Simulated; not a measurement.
# B2H6OSi: a spread of methods and bases, part 2 of 2

Gaussian basis; the settings change from run to run. The steps go on from the part before.

## (7) B97M-V/ANO-RCC-VTZP

Set apart from the defaults: the search for lower states set to light.

The input, in.yaml:

```yaml
crystal:
  periodic: [false, false, false]
  atoms:
    - {symbol: O, position_ang: [-1.411429, 0.934889, -1.680607]}
    - {symbol: B, position_ang: [-0.730418, 1.158323, -0.528464]}
    - {symbol: B, position_ang: [0.691883, 0.408537, -0.113064]}
    - {symbol: Si, position_ang: [0.764805, -1.346075, 0.869510]}
    - {symbol: H, position_ang: [-2.225626, 1.439682, -1.746934]}
    - {symbol: H, position_ang: [-1.189331, 1.934122, 0.286136]}
    - {symbol: H, position_ang: [1.753371, 0.924384, -0.331453]}
    - {symbol: H, position_ang: [-0.536248, -1.800525, 1.432653]}
    - {symbol: H, position_ang: [1.192906, -2.350170, -0.151660]}
    - {symbol: H, position_ang: [1.773188, -1.354568, 1.966682]}
basis:
  gaussian: {orbitals: ANO-RCC-VTZP}
hamiltonian: {xc: {name: B97M-V}}
scf: {lower_state_search: light}
```

On the command line:

```console
$ dft run in.yaml --threads 2 --pin off --events-out ev --progress --plain --max-ram 4352MiB
```

Log, shortened:

```text
Functional definition: B97M-V
  name "B97M-V"
  cite "Mardirossian & Head-Gordon, J. Chem. Phys. 142, 074111 (2015) doi:10.1063/1.4907719"
  cite "Becke, J. Chem. Phys. 107, 8554 (1997) doi:10.1063/1.475007"
  cite "Vydrov & Van Voorhis, J. Chem. Phys. 133, 244103 (2010) doi:10.1063/1.3521275"
  # Of w^i u^j: cxij and so on, Table III.
[...]
  gx(w, u) = cx00 + cx01*u + cx02*u^2 + (cx10 + cx11*u)*w
  gss(w, u) = css00 + css02*u^2 + css10*w + (css32*w^3 + css42*w^4)*u^2
  gos(w, u) = cos00 + cos01*u + cos03*u^3 + cos10*w + cos32*w^3*u^2
[...]
      + integral(e_c_pw_mod_opposite_spin*gos(b97_w_opposite, b97_u_opposite)) + vv10(b, c)
1451 factors; their error is unknown
[...]
mean field -11392.90314670 eV, -418.6814682543 hartree, gradient 2.2e-5 eV, S^2 0.000000; 0 other end points of the search recorded, 0 dependent functions left out
reference -11392.90323618 eV, -418.6814715424 hartree; 19, 19 occupied and 189, 189 virtual orbitals, 1451 factors
Total energy: -11392.90323618 eV, -418.6814715424 hartree
Relativity: scalar
```

Run time: 21 s. Hardware: 2 threads of Arm Neoverse V1, shared host.

## (8) B2PLYP/ANO-RCC-VTZP

Set apart from the defaults: multiplicity 3, atoms shaken by 0.03 Å.

The input, in.yaml:

```yaml
crystal:
  periodic: [false, false, false]
  atoms:
    - {symbol: O, position_ang: [-1.366065, 0.953833, -1.690057]}
    - {symbol: B, position_ang: [-0.714080, 1.147390, -0.527109]}
    - {symbol: B, position_ang: [0.698318, 0.413235, -0.122527]}
    - {symbol: Si, position_ang: [0.712865, -1.330892, 0.852323]}
    - {symbol: H, position_ang: [-2.221729, 1.427689, -1.735870]}
    - {symbol: H, position_ang: [-1.190012, 1.955704, 0.317456]}
    - {symbol: H, position_ang: [1.741375, 0.928185, -0.327791]}
    - {symbol: H, position_ang: [-0.481993, -1.806788, 1.507736]}
    - {symbol: H, position_ang: [1.196447, -2.334155, -0.145665]}
    - {symbol: H, position_ang: [1.796059, -1.369299, 1.985939]}
basis:
  gaussian: {orbitals: ANO-RCC-VTZP}
magnetization: {spin_polarized: true, initial_magnetization: 2}
hamiltonian: {xc: {name: B2PLYP}}
output: {forces: true}
```

Launched as before.

Log, shortened:

```text
Functional definition: B2PLYP
  name "B2PLYP"
  cite "Grimme, J. Chem. Phys. 124, 034108 (2006) doi:10.1063/1.2148954"
  cite "Becke, Phys. Rev. A 38, 3098 (1988) doi:10.1103/PhysRevA.38.3098"
  cite "Lee, Yang & Parr, Phys. Rev. B 37, 785 (1988) doi:10.1103/PhysRevB.37.785"
[...]
1213 factors; integrals over basis functions are off by at most 9.2e-4 eV
[...]
mean field -11380.39825558 eV, -418.2219219814 hartree, gradient 7.3e-6 eV, S^2 2.016686; 2 other end points of the search recorded, 0 dependent functions left out
8 core orbitals not correlated: weight in the atoms' cores, before any rotation towards them, 1.000 or more for the frozen orbitals, at most 0.000 for the correlated occupied ones
reference -11380.39846370 eV, -418.2219296297 hartree; 12, 10 occupied and 188, 190 virtual orbitals, 1213 factors
second order -18.78182867 eV of doubles, -0.00000000 eV of singles
[...]
Relativity: scalar
Atom 0 at    -1.366065     0.953833    -1.690057 Å, force    -0.411824     0.172279     0.359894 eV/Å
Atom 1 at    -0.714080     1.147390    -0.527109 Å, force    -2.446921     0.636001     0.487491 eV/Å
Atom 2 at     0.698318     0.413235    -0.122527 Å, force     2.004011     0.034886     0.269510 eV/Å
Atom 3 at     0.712865    -1.330892     0.852323 Å, force     1.149742    -0.603375     0.466449 eV/Å
Atom 4 at    -2.221729     1.427689    -1.735870 Å, force     0.725845    -0.196926    -0.083994 eV/Å
Atom 5 at    -1.190012     1.955704     0.317456 Å, force     0.530807    -0.552881    -0.695087 eV/Å
Atom 6 at     1.741375     0.928185    -0.327791 Å, force     0.126556     0.110728    -0.058923 eV/Å
Atom 7 at    -0.481993    -1.806788     1.507736 Å, force    -0.751321    -0.093516     0.073162 eV/Å
Atom 8 at     1.196447    -2.334155    -0.145665 Å, force    -0.195589     0.030659     0.093680 eV/Å
Atom 9 at     1.796059    -1.369299     1.985939 Å, force    -0.731305     0.462143    -0.912182 eV/Å
Dipole moment:    -0.495768     0.200822    -0.023001 e Å
```

It took 59 s on 2 threads of Arm Neoverse V1, shared host; peak memory 1.1 GiB.

Largest force 2.575 eV/Å, dipole 2.57 D, ⟨S²⟩ 2.017.

## (9) r2SCAN50/def2-SVPD

Options: multiplicity 3, a point charge of -1.00 e beside it, D3(BJ) dispersion, high accuracy, the search for lower states set to light.

The input, in.yaml:

```yaml
crystal:
  periodic: [false, false, false]
  atoms:
    - {symbol: O, position_ang: [-1.411429, 0.934889, -1.680607]}
    - {symbol: B, position_ang: [-0.730418, 1.158323, -0.528464]}
    - {symbol: B, position_ang: [0.691883, 0.408537, -0.113064]}
    - {symbol: Si, position_ang: [0.764805, -1.346075, 0.869510]}
    - {symbol: H, position_ang: [-2.225626, 1.439682, -1.746934]}
    - {symbol: H, position_ang: [-1.189331, 1.934122, 0.286136]}
    - {symbol: H, position_ang: [1.753371, 0.924384, -0.331453]}
    - {symbol: H, position_ang: [-0.536248, -1.800525, 1.432653]}
    - {symbol: H, position_ang: [1.192906, -2.350170, -0.151660]}
    - {symbol: H, position_ang: [1.773188, -1.354568, 1.966682]}
basis:
  gaussian: {orbitals: def2-SVPD, point_charges: [{charge: -1.00, position_ang: [4.412, -0.224, -0.678]}]}
magnetization: {spin_polarized: true, initial_magnetization: 2}
hamiltonian: {xc: {name: r2SCAN50}, dispersion: d3bj}
accuracy: high
scf: {lower_state_search: light}
output: {forces: true}
```

The command is unchanged.

Log, shortened:

```text
Warning: the engine holds no damping parameters fitted to this dispersion correction and functional, so the run takes those fitted to r2scan50 beside the three-body term, which d3bj leaves out (hamiltonian.dispersion, under Limitations)
Functional definition: r2SCAN50
  name "r2SCAN50"
  cite "Bursch, Neugebauer, Ehlert & Grimme, J. Chem. Phys. 156, 134105 (2022) doi:10.1063/5.0086040"
  cite "Furness, Kaplan, Ning, Perdew & Sun, J. Phys. Chem. Lett. 11, 8208 (2020) doi:10.1021/acs.jpclett.0c02405"
  cite "Furness, Kaplan, Ning, Perdew & Sun, J. Phys. Chem. Lett. 11, 9248 (2020) doi:10.1021/acs.jpclett.0c03077"
  parent r2scan
[...]
2702 factors; integrals over basis functions are off by at most 3.6e-9 eV
[...]
mean field -11363.25175445 eV, -417.5917996874 hartree, gradient 9.9e-8 eV, S^2 2.019620; 2 other end points of the search recorded, 0 dependent functions left out
[...]
reference -11363.25175751 eV, -417.5917997998 hartree; 20, 18 occupied and 115, 117 virtual orbitals, 2702 factors
Total energy: -11363.31436595 eV, -417.5941006175 hartree
Atom 0 at    -1.411429     0.934889    -1.680607 Å, force    -0.027035     0.316151     0.530913 eV/Å
Atom 1 at    -0.730418     1.158323    -0.528464 Å, force    -1.916484    -0.711389     0.001675 eV/Å
Atom 2 at     0.691883     0.408537    -0.113064 Å, force     1.811313     0.717286    -0.168859 eV/Å
Atom 3 at     0.764805    -1.346075     0.869510 Å, force    -0.094122    -0.725379    -0.329727 eV/Å
Atom 4 at    -2.225626     1.439682    -1.746934 Å, force     0.540880    -0.152504     0.004691 eV/Å
Atom 5 at    -1.189331     1.934122     0.286136 Å, force     0.080795     0.246520    -0.193266 eV/Å
Atom 6 at     1.753371     0.924384    -0.331453 Å, force     0.059736    -0.223044     0.071017 eV/Å
Atom 7 at    -0.536248    -1.800525     1.432653 Å, force    -0.086273     0.127114    -0.006755 eV/Å
Atom 8 at     1.192906    -2.350170    -0.151660 Å, force    -0.096075     0.072515     0.119529 eV/Å
Atom 9 at     1.773188    -1.354568     1.966682 Å, force    -0.134893     0.359998    -0.116532 eV/Å
Dipole moment:     0.074111     0.088443     0.013397 e Å
```

It took 41 s on 2 threads of Arm Neoverse V1, shared host; peak memory 0.92 GiB.

Largest force 2.044 eV/Å, dipole 0.56 D, ⟨S²⟩ 2.020.

## (10) r2SCANh/def2-SVP

Set apart from the defaults: charge -1, multiplicity 2, D3(BJ) dispersion, the search for lower states set to full.

in.yaml, as its differences from that of step 9:

```diff
@@ -14,7 +14,7 @@
 basis:
-  gaussian: {orbitals: def2-SVPD, point_charges: [{charge: -1.00, position_ang: [4.412, -0.224, -0.678]}]}
-magnetization: {spin_polarized: true, initial_magnetization: 2}
-hamiltonian: {xc: {name: r2SCAN50}, dispersion: d3bj}
-accuracy: high
-scf: {lower_state_search: light}
+  gaussian: {orbitals: def2-SVP}
+total_charge: -1
+magnetization: {spin_polarized: true, initial_magnetization: 1}
+hamiltonian: {xc: {name: r2SCANh}, dispersion: d3bj}
+scf: {lower_state_search: full}
 output: {forces: true}
```

Launched as before.

Log, shortened:

```text
Warning: the engine holds no damping parameters fitted to this dispersion correction and functional, so the run takes those fitted to r2scanh beside the three-body term, which d3bj leaves out (hamiltonian.dispersion, under Limitations)
Functional definition: r2SCANh
  name "r2SCANh"
  cite "Bursch, Neugebauer, Ehlert & Grimme, J. Chem. Phys. 156, 134105 (2022) doi:10.1063/5.0086040"
  cite "Furness, Kaplan, Ning, Perdew & Sun, J. Phys. Chem. Lett. 11, 8208 (2020) doi:10.1021/acs.jpclett.0c02405"
  cite "Furness, Kaplan, Ning, Perdew & Sun, J. Phys. Chem. Lett. 11, 9248 (2020) doi:10.1021/acs.jpclett.0c03077"
  parent r2scan
[...]
892 factors; integrals over basis functions are off by at most 1.5e-3 eV
[...]
mean field -11366.97006512 eV, -417.7284450843 hartree, gradient 4.7e-5 eV, S^2 0.756209; 2 other end points of the search recorded, 0 dependent functions left out
[...]
reference -11366.97007685 eV, -417.7284455152 hartree; 20, 19 occupied and 70, 71 virtual orbitals, 892 factors
Total energy: -11367.02110013 eV, -417.7303205861 hartree
Atom 0 at    -1.411429     0.934889    -1.680607 Å, force    -0.584975    -0.153569    -0.969165 eV/Å
Atom 1 at    -0.730418     1.158323    -0.528464 Å, force     1.128655    -0.426063     0.843966 eV/Å
Atom 2 at     0.691883     0.408537    -0.113064 Å, force    -0.388036    -0.566049     0.375178 eV/Å
Atom 3 at     0.764805    -1.346075     0.869510 Å, force     0.017400     1.843875    -1.249825 eV/Å
Atom 4 at    -2.225626     1.439682    -1.746934 Å, force    -0.173213     0.175520     0.117012 eV/Å
Atom 5 at    -1.189331     1.934122     0.286136 Å, force    -0.751102     0.602008     0.069064 eV/Å
Atom 6 at     1.753371     0.924384    -0.331453 Å, force     0.608648     0.207367    -0.063180 eV/Å
Atom 7 at    -0.536248    -1.800525     1.432653 Å, force    -0.247801    -0.391833     0.255892 eV/Å
Atom 8 at     1.192906    -2.350170    -0.151660 Å, force     0.139744    -0.850045     0.202419 eV/Å
Atom 9 at     1.773188    -1.354568     1.966682 Å, force     0.250679    -0.441210     0.418641 eV/Å
Dipole moment:    -0.701451     0.069955    -0.210179 e Å
```

Wall time 9 s (2 threads of Arm Neoverse V1, shared host).

Largest force 2.228 eV/Å, ⟨S²⟩ 0.756.

## (11) All runs side by side

```csv
level,charge,multiplicity,geometry,functions,energy (eV),time
r2SCANh/aug-cc-pVDZ,0,3,shaken,150,-11368.983,26 s
wB97/aug-cc-pVTZ,0,1,relaxed,326,-11391.855,30 s
HF/x2c-TZVPPall,0,1,relaxed,219,-11357.683,1.4 s
B3LYP/cc-pVTZ,1,2,shaken,208,-11362.542,32 s
wB97M-V/6-31G*,0,1,shaken,76,-11365.617,4.8 s
B97M-V/ANO-RCC-VTZP,0,1,relaxed,208,-11392.903,21 s
B2PLYP/ANO-RCC-VTZP,0,3,shaken,208,-11385.470,59 s
r2SCAN50/def2-SVPD,0,3,"relaxed, point charge",135,-11363.314,41 s
r2SCANh/def2-SVP,-1,2,relaxed,90,-11367.021,9 s
```

## (12) Results

What follows sums up all 2 parts.

| quantity | value |
| --- | --- |
| runs | 9 |
| quickest | HF/x2c-TZVPPall, 1.4 s |
| slowest | B2PLYP/ANO-RCC-VTZP, 59 s |
| spread of total energies, same state and geometry | 35.2 eV |

In words: Run time spans a factor of 42, from HF/x2c-TZVPPall to B2PLYP/ANO-RCC-VTZP. The jobs differ in tasks and options as well as level. The totals spread over 35 eV; they can't be compared across methods or bases. At the PBE0-D4/def2-TZVP geometry and in the same state, runs without warnings or point charges leave forces up to 0.49 eV/Å (wB97/aug-cc-pVTZ).
